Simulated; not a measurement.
# InH5O: single points with varied inputs, part 2 of 2

Gaussian basis; the settings change from run to run.

## 6. r2SCAN50/def2-TZVPD

This run has charge -1, multiplicity 2, restricted open-shell orbitals, atoms shaken by 0.15 Å, D3(BJ) dispersion.

in.yaml

```yaml
crystal:
  periodic: [false, false, false]
  atoms:
    - {symbol: O, position_ang: [0.037689, -1.405358, 0.050869]}
    - {symbol: In, position_ang: [0.049462, 0.835975, 0.017137]}
    - {symbol: H, position_ang: [-0.272498, -1.419663, 1.211202]}
    - {symbol: H, position_ang: [-0.461064, -1.364075, -0.347437]}
    - {symbol: H, position_ang: [-0.504789, 1.386254, -1.399597]}
    - {symbol: H, position_ang: [-0.363045, 1.284413, 1.303745]}
    - {symbol: H, position_ang: [2.001427, 1.038226, -0.309267]}
basis:
  gaussian: {orbitals: def2-TZVPD}
total_charge: -1
magnetization: {spin_polarized: false, initial_magnetization: 1}
hamiltonian: {xc: {name: r2SCAN50}, dispersion: d3bj}
```

Command:

```
> dft run in.yaml --threads 4 --pin off --events-out ev --progress --plain --max-ram 10444MiB
```

Standard output:

```text
Warning: the engine holds no damping parameters fitted to this dispersion correction and functional, so the run takes those fitted to r2scan50 beside the three-body term, which d3bj leaves out (hamiltonian.dispersion, under Limitations)
Functional definition: r2SCAN50
  name "r2SCAN50"
  cite "Bursch, Neugebauer, Ehlert & Grimme, J. Chem. Phys. 156, 134105 (2022) doi:10.1063/5.0086040"
  cite "Furness, Kaplan, Ning, Perdew & Sun, J. Phys. Chem. Lett. 11, 8208 (2020) doi:10.1021/acs.jpclett.0c02405"
  cite "Furness, Kaplan, Ning, Perdew & Sun, J. Phys. Chem. Lett. 11, 9248 (2020) doi:10.1021/acs.jpclett.0c03077"
  parent r2scan
  parameter a = 0.5
  parameter k0 = 0.174
  parameter k1 = 0.065
  parameter a1 = 4.9479
  exchange = (1 - a)*r2scan_x(k0 = k0, k1 = k1, a1 = a1) + a*exact_x
  correlation = r2scan_c
1018 factors; their error is unknown
mean field evaluation 1: about -7290.9128 eV, gradient 2.4e1 eV
mean field evaluation 2: about -7291.8925 eV, gradient 1.8e1 eV
mean field evaluation 4: about -7292.4665 eV, gradient 1.6e0 eV
mean field evaluation 8: about -7292.4771 eV, gradient 8.7e-2 eV
mean field evaluation 16: about -7292.5793 eV, gradient 8.8e-5 eV
mean field -7292.57931108 eV, -267.9973465943 hartree, gradient 2.4e-5 eV, S^2 0.750000; 0 other end points of the search recorded, 0 dependent functions left out
reference -7292.57934690 eV, -267.9973479109 hartree; 18, 17 occupied and 123, 124 virtual orbitals, 1018 factors
Total energy: -7292.61066596 eV, -267.9984988651 hartree
```

Run time: 4.6 s. Hardware: 4 threads of Arm Neoverse V1, shared host; peak memory 0.39 GiB.

## 7. PBE0/def2-TZVP

in.yaml

```yaml
crystal:
  periodic: [false, false, false]
  atoms:
    - {symbol: O, position_ang: [0.011664, -1.365547, 0.092759]}
    - {symbol: In, position_ang: [0.263413, 1.048978, -0.122173]}
    - {symbol: H, position_ang: [-0.365959, -1.592678, 0.948003]}
    - {symbol: H, position_ang: [-0.605566, -1.686979, -0.571606]}
    - {symbol: H, position_ang: [-0.708941, 1.066558, -1.559654]}
    - {symbol: H, position_ang: [-0.515119, 1.323243, 1.405093]}
    - {symbol: H, position_ang: [1.981808, 1.138425, -0.238221]}
basis:
  gaussian: {orbitals: def2-TZVP}
hamiltonian: {xc: {name: PBE0}}
output: {forces: true}
```

The command is unchanged.

Standard output:

```text
Functional definition: PBE0
  name "PBE0"
  cite "Adamo & Barone, J. Chem. Phys. 110, 6158 (1999) doi:10.1063/1.478522"
  cite "Perdew, Burke & Ernzerhof, Phys. Rev. Lett. 77, 3865 (1996) doi:10.1103/PhysRevLett.77.3865"
  parent pbe
  parameter a = 0.25
  parameter kappa = 0.804
  parameter beta = 0.06672455060314922
  exchange = (1 - a)*pbe_x(kappa = kappa, mu = beta*pi^2/3) + a*exact_x
  correlation = pbe_c(beta = beta)
852 factors; their error is unknown
mean field evaluation 1: about -7296.5248 eV, gradient 4.8e1 eV
mean field evaluation 2: about -7292.0895 eV, gradient 7.0e1 eV
mean field evaluation 4: about -7300.2708 eV, gradient 1.4e0 eV
mean field evaluation 8: about -7300.3219 eV, gradient 3.4e-1 eV
mean field evaluation 16: about -7300.3220 eV, gradient 1.3e-5 eV
mean field -7300.32203367 eV, -268.2818864014 hartree, gradient 1.3e-5 eV, S^2 0.000000; 0 other end points of the search recorded, 0 dependent functions left out
the calculation of the forces begins
reference -7300.32207747 eV, -268.2818880109 hartree; 17, 17 occupied and 94, 94 virtual orbitals, 852 factors
Total energy: -7300.32207747 eV, -268.2818880109 hartree
Atom 0 at     0.011664    -1.365547     0.092759 Å, force    -0.003265    -0.009860     0.003148 eV/Å
Atom 1 at     0.263413     1.048978    -0.122173 Å, force     0.001319     0.004892    -0.000075 eV/Å
Atom 2 at    -0.365959    -1.592678     0.948003 Å, force    -0.001376     0.000563    -0.004255 eV/Å
Atom 3 at    -0.605566    -1.686979    -0.571606 Å, force     0.002975    -0.002119     0.001295 eV/Å
Atom 4 at    -0.708941     1.066558    -1.559654 Å, force    -0.002274     0.001765    -0.002554 eV/Å
Atom 5 at    -0.515119     1.323243     1.405093 Å, force    -0.001155     0.002831     0.003956 eV/Å
Atom 6 at     1.981808     1.138425    -0.238221 Å, force     0.003776     0.001928    -0.001517 eV/Å
Dipole moment:    -0.352416    -0.636629     0.102587 e Å
```

Run time: 0.85 s. Hardware: 4 threads of Arm Neoverse V1, shared host.

Largest force 0.011 eV/Å, dipole 3.53 D.

## 8. SVWN5/def2-SVPD

Options: a grid of angular degree 23, relativity set to none.

Edit in.yaml of step 7 so:

```diff
@@ -11,4 +11,4 @@
 basis:
-  gaussian: {orbitals: def2-TZVP}
-hamiltonian: {xc: {name: PBE0}}
+  gaussian: {orbitals: def2-SVPD, final_grid: {core_spheres: 8, valence_spheres: 7, degree: 23}}
+hamiltonian: {xc: {name: SVWN5}, pseudopotentials: {relativity: none}}
 output: {forces: true}
```

The command is unchanged.

Standard output:

```text
Functional definition: SVWN5
  name "SVWN5"
  cite "Dirac, Proc. Camb. Phil. Soc. 26, 376 (1930) doi:10.1017/S0305004100016108"
  cite "Slater, Phys. Rev. 81, 385 (1951) doi:10.1103/PhysRev.81.385"
  cite "Vosko, Wilk & Nusair, Can. J. Phys. 58, 1200 (1980) doi:10.1139/p80-159"
  exchange = slater_x
  correlation = vwn5_c
858 factors; their error is unknown
mean field evaluation 1: about -7270.0262 eV, gradient 5.5e1 eV
mean field evaluation 2: about -7246.9956 eV, gradient 1.2e2 eV
mean field evaluation 4: about -7275.5945 eV, gradient 3.5e0 eV
mean field evaluation 8: about -7275.6312 eV, gradient 4.2e-2 eV
mean field evaluation 16: about -7275.6102 eV, gradient 7.2e-6 eV
mean field -7275.61021365 eV, -267.3737437658 hartree, gradient 7.2e-6 eV, S^2 0.000000; 0 other end points of the search recorded, 0 dependent functions left out
the calculation of the forces begins
reference -7275.61025842 eV, -267.3737454111 hartree; 17, 17 occupied and 78, 78 virtual orbitals, 858 factors
Total energy: -7275.61025842 eV, -267.3737454111 hartree
Atom 0 at     0.011664    -1.365547     0.092759 Å, force     0.689730     0.502425    -0.138337 eV/Å
Atom 1 at     0.263413     1.048978    -0.122173 Å, force    -0.024651    -0.136783     0.013218 eV/Å
Atom 2 at    -0.365959    -1.592678     0.948003 Å, force    -0.236719    -0.115504     0.660222 eV/Å
Atom 3 at    -0.605566    -1.686979    -0.571606 Å, force    -0.422192    -0.191588    -0.541122 eV/Å
Atom 4 at    -0.708941     1.066558    -1.559654 Å, force     0.002047    -0.019096     0.011876 eV/Å
Atom 5 at    -0.515119     1.323243     1.405093 Å, force     0.000189    -0.020397    -0.006036 eV/Å
Atom 6 at     1.981808     1.138425    -0.238221 Å, force    -0.008404    -0.019057     0.000178 eV/Å
Dipole moment:    -0.334453    -0.632012     0.099313 e Å
```

It took 0.35 s on 4 threads of Arm Neoverse V1, shared host.

Largest force 0.864 eV/Å, dipole 3.47 D.

## 9. CAM-B3LYP/def2-mTZVP

This run has unrestricted orbitals, a grid of angular degree 11, D4 dispersion.

Edit in.yaml of step 8 so:

```diff
@@ -11,4 +11,5 @@
 basis:
-  gaussian: {orbitals: def2-SVPD, final_grid: {core_spheres: 8, valence_spheres: 7, degree: 23}}
-hamiltonian: {xc: {name: SVWN5}, pseudopotentials: {relativity: none}}
+  gaussian: {orbitals: def2-mTZVP, final_grid: {core_spheres: 5, valence_spheres: 4, degree: 11}}
+magnetization: {spin_polarized: true, initial_magnetization: 0}
+hamiltonian: {xc: {name: CAM-B3LYP}, dispersion: d4}
 output: {forces: true}
```

Same command.

Standard output:

```text
Functional definition: CAM-B3LYP
  name "CAM-B3LYP"
  cite "Yanai, Tew & Handy, Chem. Phys. Lett. 393, 51 (2004) doi:10.1016/j.cplett.2004.06.011"
  cite "Iikura, Tsuneda, Yanai & Hirao, J. Chem. Phys. 115, 3540 (2001) doi:10.1063/1.1383587"
  cite "Becke, Phys. Rev. A 38, 3098 (1988) doi:10.1103/PhysRevA.38.3098"
  cite "Lee, Yang & Parr, Phys. Rev. B 37, 785 (1988) doi:10.1103/PhysRevB.37.785"
  cite "Vosko, Wilk & Nusair, Can. J. Phys. 58, 1200 (1980) doi:10.1139/p80-159"
  parameter alpha = 0.19
  parameter beta = 0.46
  parameter omega = 0.33/bohr
  parameter ac = 0.81
  # Exact exchange under (alpha + beta erf(omega r))/r, Becke's under what is left of 1/r.
  exchange = (1 - alpha - beta)*b88_x + beta*b88_x_sr(omega) + alpha*exact_x + beta*exact_x_lr(omega)
  correlation = (1 - ac)*vwn5_c + ac*lyp_c
830 factors; integrals over basis functions are off by at most 9.7e-4 eV
267 factors; integrals over basis functions are off by at most 1.7e-5 eV
mean field evaluation 1: about -7297.6547 eV, gradient 3.3e1 eV
mean field evaluation 2: about -7295.5167 eV, gradient 4.2e1 eV
mean field evaluation 4: about -7301.1207 eV, gradient 6.6e-1 eV
mean field evaluation 8: about -7301.1450 eV, gradient 1.3e-2 eV
mean field -7301.14501174 eV, -268.3121302876 hartree, gradient 7.8e-5 eV, S^2 0.000000; 0 other end points of the search recorded, 0 dependent functions left out
the calculation of the forces begins
reference -7301.14518282 eV, -268.3121365747 hartree; 17, 17 occupied and 58, 58 virtual orbitals, 830 factors
Total energy: -7301.21580163 eV, -268.3147317682 hartree
Atom 0 at     0.011664    -1.365547     0.092759 Å, force     0.288281     0.240154    -0.066486 eV/Å
Atom 1 at     0.263413     1.048978    -0.122173 Å, force    -0.044123    -0.061786    -0.051558 eV/Å
Atom 2 at    -0.365959    -1.592678     0.948003 Å, force    -0.124728    -0.095421     0.199832 eV/Å
Atom 3 at    -0.605566    -1.686979    -0.571606 Å, force    -0.172883    -0.113667    -0.140979 eV/Å
Atom 4 at    -0.708941     1.066558    -1.559654 Å, force     0.053968     0.000258     0.045724 eV/Å
Atom 5 at    -0.515119     1.323243     1.405093 Å, force    -0.014355     0.018336     0.034878 eV/Å
Atom 6 at     1.981808     1.138425    -0.238221 Å, force     0.013839     0.012127    -0.021411 eV/Å
Dipole moment:    -0.338894    -0.632179     0.100203 e Å
```

Wall time 0.9 s (4 threads of Arm Neoverse V1, shared host).

Largest force 0.381 eV/Å, dipole 3.48 D, ⟨S²⟩ 0.000.

## 10. All runs side by side

| level | charge | multiplicity | geometry | functions | energy (eV) | time |
| --- | --- | --- | --- | --- | --- | --- |
| BLYP/x2c-TZVPPall | 0 | 1 | shaken | 161 | -162166.595 | 7 s |
| rPW86-PBE/def2-SVP | 0 | 1 | relaxed, point charge | 65 | -7306.953 | 1.8 s |
| r2SCANh/def2-mTZVP | 0 | 1 | shaken | 75 | -7302.182 | 3.2 s |
| PBE-QIDH/def2-mTZVPP | 0 | 1 | scaled | 85 | -7291.005 | 6 s |
| r2SCAN50/def2-TZVPD | -1 | 2 | shaken | 141 | -7292.611 | 4.6 s |
| PBE0/def2-TZVP | 0 | 1 | relaxed | 111 | -7300.322 | 0.85 s |
| SVWN5/def2-SVPD | 0 | 1 | relaxed | 95 | -7275.610 | 0.35 s |
| CAM-B3LYP/def2-mTZVP | 0 | 1 | relaxed | 75 | -7301.216 | 0.9 s |

## 11. Outcome

The summary covers parts 1 to 2.

| quantity | value |
| --- | --- |
| runs | 8 |
| quickest | SVWN5/def2-SVPD, 0.35 s |
| slowest | BLYP/x2c-TZVPPall, 7 s |
| spread of total energies, same state and geometry | 25.6 eV |
| dipole, same state and geometry | 3.47 to 3.53 D |

In words: BLYP/x2c-TZVPPall took 20 times as long as SVWN5/def2-SVPD. The jobs differ in tasks and options as well as level. At the PBE0-D4/def2-TZVP geometry and in the same state, runs without warnings or point charges leave forces up to 0.86 eV/Å (SVWN5/def2-SVPD), against 4.4 eV/Å where the atoms were moved. At that geometry and state the dipole changes by 2 % between the lowest and highest value.
